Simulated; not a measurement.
# AlGaAs2: vibrational, elastic and dielectric response, part 3 of 4

This session takes AlGaAs2 and sets out to derive Grüneisen parameters and follow cell and modes under pressure.

DFT PBEsol, scalar-relativistic, plane waves, PAW. The steps go on from the part before.

## (5) Relaxing at 25 GPa

At a set pressure the run lowers the enthalpy E + PV, so the energy alone may rise along the way.

input.yaml reads:

```yaml
crystal:
  lattice:
    - [1.943467663, 1.1220615784, 6.3459119848]
    - [-1.943467663, 1.1220615784, 6.3459119848]
    - [0.0, -2.2441231568, 6.3459119848]
  atoms:
    - { symbol: Al, position: [0.9997923832, 0.9997923832, 0.9997923832] }
    - { symbol: Ga, position: [0.5001150848, 0.5001150848, 0.5001150848] }
    - { symbol: As, position: [0.1250140101, 0.1250140101, 0.1250140101] }
    - { symbol: As, position: [0.625079522, 0.625079522, 0.625079522] }
basis:
  ecutwfc: 420
kpoints:
  mp_grid: { grid: [12, 12, 12] }
hamiltonian:
  xc: pbesol
scf:
  occupations: { method: fixed }
output:
  forces: true
  stress: true
  eigenvalues: true
relax:
  adjacent_minimum: "off"
  f_tol: 0.001
  max_steps: 60
  cell: { stress_tol: 0.02, p_target: 25.0 }
```

Launch:

```
dft run input.yaml --threads 2 --pin off --max-ram 6144MiB --backend cpu --events-out ev --progress --plain --runs-dir out
```

Log:

```text
Warning: RAYON_NUM_THREADS=2 ignored (pool sized by the plan → 2); use --threads N
basis.fft_grid_basis auto: the FFT boxes are laid along the combinations [[1, 0, -1], [0, 1, -1], [0, 0, 1]] of the cell's own vectors, 3.887, 3.887 and 6.731 Å long. The dense box has 27×27×45 points. Along the cell's own vectors, as sized, it would have 45×45×45, 2.78 times as many. Of the 6 symmetry operations that the crystal satisfies within crystal.symmetry.tolerance (time reversal apart; of a slab, those that keep its plane) the dense box along the cell's own vectors carries 6, and the one as laid loses 4 of those. basis.fft_grid_basis: typed keeps the cell's own vectors: state it where this run's energies or levels are differenced outside the engine with another run's, or held beside a run that keeps those vectors.
Engine: dft, x86_64-unknown-linux-gnu
Pseudopotentials: kind: paw
Pseudopotential: Al, paw, valence charge 3, recommended cutoff 420 eV (normal), Al.paw
Pseudopotential: Ga, paw, valence charge 13, recommended cutoff 420 eV (normal), Ga.paw
Pseudopotential: As, paw, valence charge 15, recommended cutoff 420 eV (normal), As.paw
Functional definition: PBEsol
  exchange = pbesol_x
  correlation = pbesol_c
Crystal: 4 atoms, lattice volume = 83.031 Å³
Basis set: ecut = 420 eV, 1665 PW (Γ), FFT grids on a1−a3, a2−a3, a3, exchange–correlation on 54×54×90 points (8 copies of the dense FFT grid, shifted against one another)
Bands: 28, of which v1, the nominal top of the filled ones, is band 23 counted from 1 (22 counted from 0)
Symmetry: 6 space group operations
Space group: R3m (ITA 160), of the structure as read, at distance tolerance 4.4e-5 Å
k-points: 189 of 1728 (time reversal used)
Non-local potential: Al, projectors of the file, l = 0: 2, l = 1: 2, l = 2: 1
Non-local potential: Ga, projectors of the file, l = 0: 2, l = 1: 2, l = 2: 3, l = 3: 1
Non-local potential: As, projectors of the file, l = 0: 2, l = 1: 2, l = 2: 3, l = 3: 1
PAW form: soft (Blöchl's): semilocal exchange-correlation on the pseudo side does not see the compensation charge
PAW frozen core: Al, regenerated for the run's functional, and the local potential with it (the file was generated under x = pbe(κ = 0.804, μ = 0.2195149727645171), c = pbe(β = 0.06672455060314922))
PAW frozen core: Ga, regenerated for the run's functional, and the local potential with it (the file was generated under x = pbe(κ = 0.804, μ = 0.2195149727645171), c = pbe(β = 0.06672455060314922))
PAW frozen core: As, regenerated for the run's functional, and the local potential with it (the file was generated under x = pbe(κ = 0.804, μ = 0.2195149727645171), c = pbe(β = 0.06672455060314922))
PAW one-centre angular grid: Al, 110 points (default); XC on 64 Gauss nodes
PAW one-centre angular grid: Ga, 590 points (default); XC on 64 Gauss nodes
PAW one-centre angular grid: As, 590 points (default); XC on 64 Gauss nodes
Initial density: superposition of atomic densities (neutral atoms: chi_scale 0, normalization atom), corrected by the library's trained network
Initial wavefunctions: pseudopotential atomic-orbital guess
Functional: x = pbesol(κ = 0.804, μ = 0.12345679012345678), c = pbesol(β = 0.046)
SCF iter   1: F=—  HF=-13895.112306 eV  |F-HF|=—  |Δ(HF+E_count)|=         —  Δρ=2.89e-3  dr2=1.23e-2  ethr=1.77e-3  ⟨swp⟩=5.0  Hψ=19394  notcnv=0  defer=561
preconditioner: auto → Resta (q_TF=auto, 2.473 Å⁻¹)  ε∞=3.6  [insulator: Δε(μ)=1.129 eV  Ē_g=12.883 eV  n_scr=22 (ndim 8)  ℏωp=20.8 eV  f_vac=0.022  ε∞_Penn≈3.6]
SCF iter   2: F=—  HF=-13895.107198 eV  |F-HF|=—  |Δ(HF+E_count)|=   5.11e-3  Δρ=1.58e-3  dr2=3.32e-3  ethr=2.68e-5  ⟨swp⟩=3.0  Hψ=11530  notcnv=0  defer=567
SCF iter   3: F=—  HF=-13895.106639 eV  |F-HF|=—  |Δ(HF+E_count)|=   5.59e-4  Δρ=5.29e-4  dr2=3.64e-4  ethr=7.22e-6  ⟨swp⟩=2.0  Hψ=7940  notcnv=0  defer=567
SCF iter   4: F=—  HF=-13895.106611 eV  |F-HF|=—  |Δ(HF+E_count)|=   2.76e-5  Δρ=2.06e-4  dr2=5.09e-5  ethr=7.91e-7  ⟨swp⟩=2.0  Hψ=8015  notcnv=0  defer=567
SCF iter   5: F=—  HF=-13895.106563 eV  |F-HF|=—  |Δ(HF+E_count)|=   4.85e-5  Δρ=1.15e-4  dr2=8.86e-6  ethr=1.11e-7  ⟨swp⟩=2.0  Hψ=7591  notcnv=0  defer=225
SCF iter   6: F=—  HF=-13895.106570 eV  |F-HF|=—  |Δ(HF+E_count)|=   7.15e-6  Δρ=2.03e-5  dr2=3.73e-7  ethr=1.93e-8  ⟨swp⟩=2.0  Hψ=7560  notcnv=0  defer=228
SCF iter   7: F=-13895.106570 eV  HF=-13895.106570 eV  |F-HF|=2.86e-8  |Δ(HF+E_count)|=   2.58e-7  Δρ=5.91e-6  dr2=2.21e-8  ethr=2.17e-10  ⟨swp⟩=10.0  Hψ=29555  notcnv=0
SCF 1 converged in 7 iterations: F = -13895.106570 eV  dr2 = 2.21e-8
relax step   1: F+E_penalty+E_count = -13895.10657003 eV  Δ(F+E_penalty+E_count) = +0.000e0 eV  max|allowed force component| = 1.081e-4 eV/Å  Δτ_max = 0.0000 Å  P = +7.988 GPa  Ω = 83.031 Å³  (7 SCF iters, dr2 threshold 1.00e-7 eV, accepted)
Crystal: 4 atoms, lattice volume = 71.260 Å³
Basis set: ecut = 420 eV, 1425 PW (Γ), FFT grids on a1−a3, a2−a3, a3, exchange–correlation on 54×54×90 points (8 copies of the dense FFT grid, shifted against one another)
Initial density: handed on by an earlier stage of this run
Initial wavefunctions: those handed on with the density
iter 1 solved again at ethr=1.26e-4 eV; its pass at ethr=3.10e-3 eV (dr2=5.77e-2 eV) is discarded
SCF iter   1: F=—  HF=-13893.842664 eV  |F-HF|=—  |Δ(HF+E_count)|=         —  Δρ=8.03e-3  dr2=5.84e-2  ethr=1.26e-4  ⟨swp⟩=1.2  Hψ=24227  notcnv=0  defer=422
preconditioner: auto → Resta (q_TF=auto, 2.536 Å⁻¹)  ε∞=3.7  [insulator: Δε(μ)=0.864 eV  Ē_g=13.593 eV  n_scr=22 (ndim 8)  ℏωp=22.4 eV  f_vac=0.000  ε∞_Penn≈3.7]
SCF iter   2: F=—  HF=-13893.828400 eV  |F-HF|=—  |Δ(HF+E_count)|=   1.43e-2  Δρ=4.72e-3  dr2=1.93e-2  ethr=1.26e-4  ⟨swp⟩=2.3  Hψ=6083  notcnv=0  defer=567
SCF iter   3: F=—  HF=-13893.824554 eV  |F-HF|=—  |Δ(HF+E_count)|=   3.85e-3  Δρ=9.05e-4  dr2=8.86e-4  ethr=4.20e-5  ⟨swp⟩=2.7  Hψ=8725  notcnv=0  defer=567
SCF iter   4: F=—  HF=-13893.824200 eV  |F-HF|=—  |Δ(HF+E_count)|=   3.53e-4  Δρ=4.35e-4  dr2=1.37e-4  ethr=1.93e-6  ⟨swp⟩=2.0  Hψ=9828  notcnv=0  defer=567
SCF iter   5: F=—  HF=-13893.824267 eV  |F-HF|=—  |Δ(HF+E_count)|=   6.65e-5  Δρ=1.31e-4  dr2=9.96e-6  ethr=2.97e-7  ⟨swp⟩=2.0  Hψ=7662  notcnv=0  defer=494
SCF iter   6: F=—  HF=-13893.824273 eV  |F-HF|=—  |Δ(HF+E_count)|=   5.98e-6  Δρ=6.67e-5  dr2=2.20e-6  ethr=2.16e-8  ⟨swp⟩=2.0  Hψ=7564  notcnv=0  defer=532
SCF iter   7: F=-13893.824271 eV  HF=-13893.824271 eV  |F-HF|=1.29e-7  |Δ(HF+E_count)|=   1.73e-6  Δρ=1.91e-5  dr2=1.55e-7  ethr=8.70e-10  ⟨swp⟩=8.5  Hψ=31287  notcnv=0
SCF 2 converged in 7 iterations: F = -13893.824271 eV  dr2 = 1.55e-7
relax step   2: F+E_penalty+E_count = -13893.82427130 eV  Δ(F+E_penalty+E_count) = +1.282e0 eV  max|allowed force component| = 2.452e-2 eV/Å  Δτ_max = 0.0006 Å  P = +29.547 GPa  Ω = 71.260 Å³  energy of the carried Pulay correction = +2.723e-3 eV  (7 SCF iters, dr2 threshold 4.00e-7 eV, accepted)
Crystal: 4 atoms, lattice volume = 73.455 Å³
Basis set: ecut = 420 eV, 1443 PW (Γ), FFT grids on a1−a3, a2−a3, a3, exchange–correlation on 54×54×90 points (8 copies of the dense FFT grid, shifted against one another)
iter 1 solved again at ethr=5.98e-6 eV; its pass at ethr=3.10e-3 eV (dr2=2.75e-3 eV) is discarded
SCF iter   1: F=—  HF=-13894.192352 eV  |F-HF|=—  |Δ(HF+E_count)|=         —  Δρ=1.73e-3  dr2=2.77e-3  ethr=5.98e-6  ⟨swp⟩=1.8  Hψ=24017  notcnv=0  defer=567
preconditioner: auto → Resta (q_TF=auto, 2.524 Å⁻¹)  ε∞=3.7  [insulator: Δε(μ)=0.872 eV  Ē_g=13.445 eV  n_scr=22 (ndim 8)  ℏωp=22.1 eV  f_vac=0.007  ε∞_Penn≈3.7]
SCF iter   2: F=—  HF=-13894.191741 eV  |F-HF|=—  |Δ(HF+E_count)|=   6.11e-4  Δρ=1.01e-3  dr2=9.11e-4  ethr=5.98e-6  ⟨swp⟩=2.5  Hψ=6375  notcnv=0  defer=567
SCF iter   3: F=—  HF=-13894.191612 eV  |F-HF|=—  |Δ(HF+E_count)|=   1.29e-4  Δρ=2.14e-4  dr2=5.03e-5  ethr=1.98e-6  ⟨swp⟩=3.0  Hψ=9763  notcnv=0  defer=567
SCF iter   4: F=—  HF=-13894.191582 eV  |F-HF|=—  |Δ(HF+E_count)|=   2.99e-5  Δρ=1.05e-4  dr2=8.39e-6  ethr=1.09e-7  ⟨swp⟩=2.0  Hψ=9453  notcnv=0  defer=223
SCF iter   5: F=—  HF=-13894.191587 eV  |F-HF|=—  |Δ(HF+E_count)|=   4.28e-6  Δρ=4.13e-5  dr2=8.91e-7  ethr=1.82e-8  ⟨swp⟩=2.0  Hψ=7561  notcnv=0  defer=225
SCF iter   6: F=-13894.191586 eV  HF=-13894.191587 eV  |F-HF|=6.25e-8  |Δ(HF+E_count)|=   8.54e-8  Δρ=1.51e-5  dr2=1.30e-7  ethr=8.70e-10  ⟨swp⟩=9.4  Hψ=28431  notcnv=0
SCF 3 converged in 6 iterations: F = -13894.191586 eV  dr2 = 1.30e-7
relax step   3: F+E_penalty+E_count = -13894.19158644 eV  Δ(F+E_penalty+E_count) = -3.673e-1 eV  max|allowed force component| = 5.766e-3 eV/Å  Δτ_max = 0.0006 Å  P = +24.268 GPa  Ω = 73.455 Å³  energy of the carried Pulay correction = +2.184e-3 eV  (6 SCF iters, dr2 threshold 4.00e-7 eV, accepted)
Crystal: 4 atoms, lattice volume = 73.143 Å³
iter 1 solved again at ethr=1.16e-7 eV; its pass at ethr=3.10e-3 eV (dr2=5.36e-5 eV) is discarded
SCF iter   1: F=—  HF=-13894.143686 eV  |F-HF|=—  |Δ(HF+E_count)|=         —  Δρ=2.45e-4  dr2=5.30e-5  ethr=1.16e-7  ⟨swp⟩=2.0  Hψ=22845  notcnv=0  defer=507
preconditioner: auto → Resta (q_TF=auto, 2.525 Å⁻¹)  ε∞=3.7  [insulator: Δε(μ)=0.874 eV  Ē_g=13.461 eV  n_scr=22 (ndim 8)  ℏωp=22.1 eV  f_vac=0.004  ε∞_Penn≈3.7]
SCF iter   2: F=—  HF=-13894.143661 eV  |F-HF|=—  |Δ(HF+E_count)|=   2.54e-5  Δρ=1.40e-4  dr2=1.67e-5  ethr=1.15e-7  ⟨swp⟩=1.8  Hψ=5912  notcnv=0  defer=512
SCF iter   3: F=—  HF=-13894.143658 eV  |F-HF|=—  |Δ(HF+E_count)|=   2.86e-6  Δρ=3.55e-5  dr2=1.13e-6  ethr=3.64e-8  ⟨swp⟩=3.0  Hψ=9548  notcnv=0  defer=527
SCF iter   4: F=-13894.143657 eV  HF=-13894.143657 eV  |F-HF|=2.04e-9  |Δ(HF+E_count)|=   6.04e-7  Δρ=1.58e-5  dr2=1.90e-7  ethr=8.70e-10  ⟨swp⟩=8.5  Hψ=28204  notcnv=0
SCF 4 converged in 4 iterations: F = -13894.143657 eV  dr2 = 1.90e-7
relax step   4: F+E_penalty+E_count = -13894.14365708 eV  Δ(F+E_penalty+E_count) = +4.793e-2 eV  max|allowed force component| = 1.144e-3 eV/Å  Δτ_max = 0.0002 Å  P = +24.977 GPa  Ω = 73.143 Å³  energy of the carried Pulay correction = +2.260e-3 eV  (4 SCF iters, dr2 threshold 4.00e-7 eV, accepted)
Crystal: 4 atoms, lattice volume = 73.133 Å³
iter 1 solved again at ethr=7.81e-10 eV; its pass at ethr=3.10e-3 eV (dr2=3.59e-7 eV) is discarded
SCF iter   1: F=—  HF=-13894.142084 eV  |F-HF|=—  |Δ(HF+E_count)|=         —  Δρ=1.87e-5  dr2=3.46e-7  ethr=7.81e-10  ⟨swp⟩=2.5  Hψ=21088  notcnv=0
preconditioner: auto → Resta (q_TF=auto, 2.525 Å⁻¹)  ε∞=3.7  [insulator: Δε(μ)=0.872 eV  Ē_g=13.463 eV  n_scr=22 (ndim 8)  ℏωp=22.1 eV  f_vac=0.004  ε∞_Penn≈3.7]
SCF iter   2: F=—  HF=-13894.142071 eV  |F-HF|=—  |Δ(HF+E_count)|=   1.31e-5  Δρ=1.16e-5  dr2=1.34e-7  ethr=7.52e-10  ⟨swp⟩=2.0  Hψ=7431  notcnv=0
SCF iter   3: F=—  HF=-13894.142071 eV  |F-HF|=—  |Δ(HF+E_count)|=   5.61e-8  Δρ=6.13e-6  dr2=3.16e-8  ethr=2.92e-10  ⟨swp⟩=2.1  Hψ=7282  notcnv=0
SCF iter   4: F=-13894.142071 eV  HF=-13894.142071 eV  |F-HF|=2.33e-10  |Δ(HF+E_count)|=  2.62e-10  Δρ=9.60e-7  dr2=5.78e-10  ethr=3.24e-12  ⟨swp⟩=5.0  Hψ=27969  notcnv=0
SCF 5 converged in 4 iterations: F = -13894.142071 eV  dr2 = 5.78e-10
relax step   5: F+E_penalty+E_count = -13894.14207100 eV  Δ(F+E_penalty+E_count) = +1.586e-3 eV  max|allowed force component| = 4.398e-4 eV/Å  Δτ_max = 0.0000 Å  P = +25.000 GPa  Ω = 73.133 Å³  energy of the carried Pulay correction = +2.262e-3 eV  (4 SCF iters, dr2 threshold 1.49e-9 eV, accepted)
Basis set: ecut = 420 eV, 1443 PW (Γ), FFT grids on a1−a3, a2−a3, a3, exchange–correlation on 50×50×90 points (8 copies of the dense FFT grid, shifted against one another)
Initial wavefunctions: pseudopotential atomic-orbital guess (no wavefunctions were taken with the density)
iter 1 solved again at ethr=1.91e-8 eV; its pass at ethr=3.10e-3 eV (dr2=8.79e-6 eV) is discarded
SCF iter   1: F=—  HF=-13894.140435 eV  |F-HF|=—  |Δ(HF+E_count)|=         —  Δρ=9.87e-5  dr2=2.10e-6  ethr=1.91e-8  ⟨swp⟩=3.0  Hψ=32556  notcnv=0  defer=567
SCF iter   2: F=—  HF=-13894.140413 eV  |F-HF|=—  |Δ(HF+E_count)|=   2.18e-5  Δρ=8.82e-5  dr2=2.50e-6  ethr=4.57e-9  ⟨swp⟩=2.0  Hψ=9450  notcnv=0  defer=543
SCF iter   3: F=—  HF=-13894.140414 eV  |F-HF|=—  |Δ(HF+E_count)|=   1.86e-7  Δρ=1.90e-5  dr2=1.02e-7  ethr=4.57e-9  ⟨swp⟩=2.0  Hψ=6739  notcnv=0  defer=542
SCF iter   4: F=—  HF=-13894.140413 eV  |F-HF|=—  |Δ(HF+E_count)|=   1.99e-7  Δρ=4.83e-6  dr2=1.13e-8  ethr=2.21e-10  ⟨swp⟩=2.0  Hψ=7560  notcnv=0  defer=542
SCF iter   5: F=—  HF=-13894.140413 eV  |F-HF|=—  |Δ(HF+E_count)|=   3.93e-9  Δρ=2.01e-6  dr2=1.05e-9  ethr=2.45e-11  ⟨swp⟩=2.0  Hψ=9448  notcnv=0  defer=542
SCF iter   6: F=—  HF=-13894.140413 eV  |F-HF|=—  |Δ(HF+E_count)|=   3.73e-9  Δρ=3.55e-7  dr2=2.97e-11  ethr=2.27e-12  ⟨swp⟩=2.0  Hψ=9171  notcnv=0  defer=542
SCF iter   7: F=-13894.140413 eV  HF=-13894.140413 eV  |F-HF|=3.64e-12  |Δ(HF+E_count)|=  1.82e-12  Δρ=4.38e-8  dr2=1.25e-12  ethr=1.00e-12  ⟨swp⟩=10.2  Hψ=31733  notcnv=0
SCF 6 converged in 7 iterations: F = -13894.140413 eV  dr2 = 1.25e-12
relax step   6: F+E_penalty+E_count = -13894.14041345 eV  Δ(F+E_penalty+E_count) = +1.658e-3 eV  max|allowed force component| = 4.419e-4 eV/Å  Δτ_max = 0.0000 Å  P = +24.981 GPa  Ω = 73.133 Å³  stress off target by 1.98e-2 GPa  SCF on the basis re-selected at this cell (its energy is not comparable with the rows above)  (7 SCF iters)
basis re-selected at this cell: Δ(F+E_penalty+E_count) = +1.658e-3 eV, ΔP = -0.019 GPa vs the last step (what re-selecting the basis moved, of the pressure what is left beyond the Pulay correction that the steps carried, after the strain that the cell walked since its last selection, with what the two solves' SCF thresholds leave and, on support functions, any second-order correction that the steps lacked; it is no measure of the basis error at this ecutwfc). The dense FFT grid was sized anew with the basis: this SCF ran on 25×25×45 points, the steps before it on 27×27×45, so part of this shift can come from that change (see relax.cell in the input reference). This SCF's stress stands 1.98e-2 GPa from its target on what of the cell is left free (relax.cell.stress_tol is 2.00e-2 GPa) and its largest allowed force component is 4.42e-4 eV/Å (relax.f_tol is 1.00e-3 eV/Å): within both
SCF converged after 7 iterations
Free energy (F): -13894.140413 eV
Harris-Foulkes:  -13894.140413 eV  (|F-HF|=3.64e-12)
Internal energy: -13894.140413 eV  (E = F + TS)
E sigma→0 (E₀):  -13894.140413 eV
Fermi energy:    10.087540 eV
--- Per-component energies (eV) ---
  E_band       = -477.289617
  E_kinetic    = 360.314804
  E_local      = -5923.523376  (includes V_loc(G=0)·N_el)
  E_nonlocal   = -899.397923
  E_hartree    = 3095.321844
  E_xc         = -272.380609
  E_vxc        = -254.962272  (∫ρ·V_xc dr)
  E_paw        = -5989.457418  (= ΣΔE_a)
  E_vpaw       = 49.635533  (= ΣTr[D̂ρ^β])
  E_aug_tail   = -0.000109  (compensation charges beyond the density's cutoff)
  E_ewald      = -4267.832601
  E_core_change = 2.814974  (= ΣΔE_core)
  E_smearing   = -0.000000  (= −TS)
  E_closure    = 0.000000  (closes the sum)
  Σ components = -13894.140413   (vs F -13894.140413, Δ=0.00e0)
--- Forces (eV/Å), atoms counted from 1 ---
  atom   1  Al     0.00000000    -0.00000000    -0.00026531
  atom   2  Ga     0.00000000    -0.00000000    -0.00043966
  atom   3  As    -0.00000000     0.00000000     0.00026242
  atom   4  As     0.00000000    -0.00000000     0.00044175
  max |Σ_I F_I| component: 7.87e-7 eV/Å
--- Stress (GPa, compression-positive) ---
       24.980184       0.000000      -0.000000
        0.000000      24.980184       0.000000
       -0.000000       0.000000      24.982463
  P = ⅓ Tr σ = 24.9809 GPa (249.809 kbar)
--- Band table (eV; the first three rows and the last of 189) ---
  k-point 0: bands = ["-25.0302", "-25.0302", "-25.0033", "-24.9940", "-24.9940", "-24.8377", "-24.8187", "-24.8187", "-24.7957", "-24.7957", "-5.0602", "-4.9410", "-4.9410", "-4.8195", "-4.8195", "-3.8247", "-1.5180", "2.7358", "8.8164", "8.8164", "10.0600", "10.0875", "10.0875", "12.0724", "13.3002", "14.2447", "14.2447", "14.2540"]
  k-point 1: bands = ["-25.0302", "-25.0300", "-25.0032", "-24.9941", "-24.9940", "-24.8375", "-24.8188", "-24.8186", "-24.7957", "-24.7954", "-5.0599", "-4.9484", "-4.9372", "-4.8220", "-4.8193", "-3.7301", "-1.4609", "2.8185", "8.1482", "8.6948", "9.3031", "9.8469", "9.9240", "12.6879", "13.7457", "14.1044", "14.4886", "14.5769"]
  k-point 2: bands = ["-25.0303", "-25.0294", "-25.0028", "-24.9943", "-24.9939", "-24.8372", "-24.8190", "-24.8186", "-24.7957", "-24.7949", "-5.0631", "-4.9611", "-4.9270", "-4.8285", "-4.8185", "-3.4553", "-1.2987", "3.0499", "6.8869", "7.9413", "8.4038", "9.3147", "9.4999", "12.9942", "13.6992", "14.2267", "15.1338", "15.3417"]
  k-point 188: bands = ["-25.0302", "-25.0302", "-25.0033", "-24.9940", "-24.9940", "-24.8377", "-24.8187", "-24.8187", "-24.7957", "-24.7957", "-5.0725", "-4.9411", "-4.9411", "-4.8193", "-4.8193", "-3.2061", "-2.6798", "5.4736", "6.1365", "9.1338", "9.1338", "9.5281", "9.5281", "12.5171", "13.1689", "14.9672", "14.9672", "15.1881"]
--- Relaxed structure (5 steps of the walk, 5 accepted, 1 SCFs on fresh bases) ---
  F+E_penalty+E_count = -13894.14041345 eV   max|allowed force component| = 4.419e-4 eV/Å   (the final SCF, on the basis selected at the relaxed cell)
  cell:  # Å, volume = 73.1326 Å³
    - [1.8631839116272222, 1.075709732927757, 6.08147917972282]
    - [-1.8631839116272222, 1.075709732927757, 6.08147917972282]
    - [-7.441090593022677e-33, -2.1514194658555126, 6.08147917972282]
  atoms:
    - { symbol: Al, position: [0.9998108044131229, 0.9998108044131229, 0.9998108044131228] }
    - { symbol: Ga, position: [0.5000655273178495, 0.5000655273178495, 0.5000655273178495] }
    - { symbol: As, position: [0.12498741515805227, 0.12498741515805227, 0.12498741515805227] }
    - { symbol: As, position: [0.6251372532109756, 0.6251372532109756, 0.6251372532109757] }
```

It took 1.8 min on 2 threads of Intel Xeon Platinum 8259CL at 2.50GHz (Skylake/Cascade Lake), shared host; peak memory 0.69 GiB.

Relaxation path:

```
step  E - E(step 1) (eV/cell)  largest force component (eV/Å)  pressure (GPa)  volume (Å³)
   1                   0.0000                          0.0001            7.99        83.03
   2                   1.2823                          0.0245           29.55        71.26
   3                   0.9150                          0.0058           24.27        73.46
   4                   0.9629                          0.0011           24.98        73.14
   5                   0.9645                          0.0004           25.00        73.13
   6                   0.9662                          0.0004           24.98        73.13
```

Step 1 is the start. Step 6 repeats the geometry before it on a plane-wave basis chosen anew for that cell, so its energy need not be comparable with the rows above.

Lengths and angles in the start's conventional setting:

«Before» is this run's own start.

|  | before | after | change |
| --- | --- | --- | --- |
| a (Å) | 3.887 | 3.726 | -4.1 % |
| b (Å) | 3.887 | 3.726 | -4.1 % |
| c (Å) | 19.038 | 18.244 | -4.2 % |
| volume (Å³/atom) | 20.76 | 18.28 | -11.9 % |
| shortest distance (Å) | 2.378 | 2.280 | -4.1 % |
| space group (0.01 Å) | R3m | R3m | same |

The run keeps the 6 symmetry operations of the start, so it could not have lowered the symmetry.

[end of part 3 of 4]
